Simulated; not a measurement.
The system is MnCo.

```
Co Mn
1.0
     2.85360    0.00000    0.00000
     0.00000    2.85360    0.00000
     0.00000    0.00000    2.85360
Co Mn
1 1
Cartesian
  1.4268 1.4268 1.4268
  0.0000 0.0000 0.0000
```

The cell comes from a database or a generator and needn't be the stable form of this composition.

```yaml
Program: an electronic-structure code
Task: relaxation of cell and atoms
Functional: RPBE
Dispersion: D4
Potentials_or_basis: built-in PAW polarizable
Cutoff: 420 eV
Density_cutoff: 1680 eV
k_mesh: 8 × 8 × 8
Occupations: fermi-dirac, width 0.05 eV
Spin: collinear spin, antiferromagnetic start
Starting_moments: "[2.0, -4.0] μB"
```

At the start: pressure -4.4 GPa; volume 11.62 Å³/atom.

**Question.** How do energy, volume and symmetry change on relaxing?

**Answer.** Over 3 steps the energy falls by 3.6 meV/atom and the volume is 11.35 Å³/atom (-2.3 %); space group Pm-3m (No. 221, to 0.05 Å); moment 4.01 μB per cell.

The path:
| step | energy change (eV) | largest force (eV/Å) | pressure (GPa) | volume (Å³) |
| --- | --- | --- | --- | --- |
| 1 | 0.0000 | 0.0000 | -4.41 | 23.24 |
| 2 | -0.0037 | 0.0000 | -3.11 | 23.08 |
| 3 | -0.0073 | 0.0000 | 0.13 | 22.71 |

Final structure:
```
Co Mn
1.0
     2.83171    0.00000    0.00000
     0.00000    2.83171    0.00000
     0.00000    0.00000    2.83171
Co Mn
1 1
Direct
  0.50000 0.50000 0.50000
  0.00000 0.00000 0.00000
```

Caveat: the potentials were made for another functional, which shifts forces and pressure; the starting moments weren't kept.

Run time: the RPBE+D4 cell relaxation behind this (2 atoms in its input) took 8.5 s on 2 threads of Arm Neoverse V1. The host was shared, so the time is rough. The program was a development build.
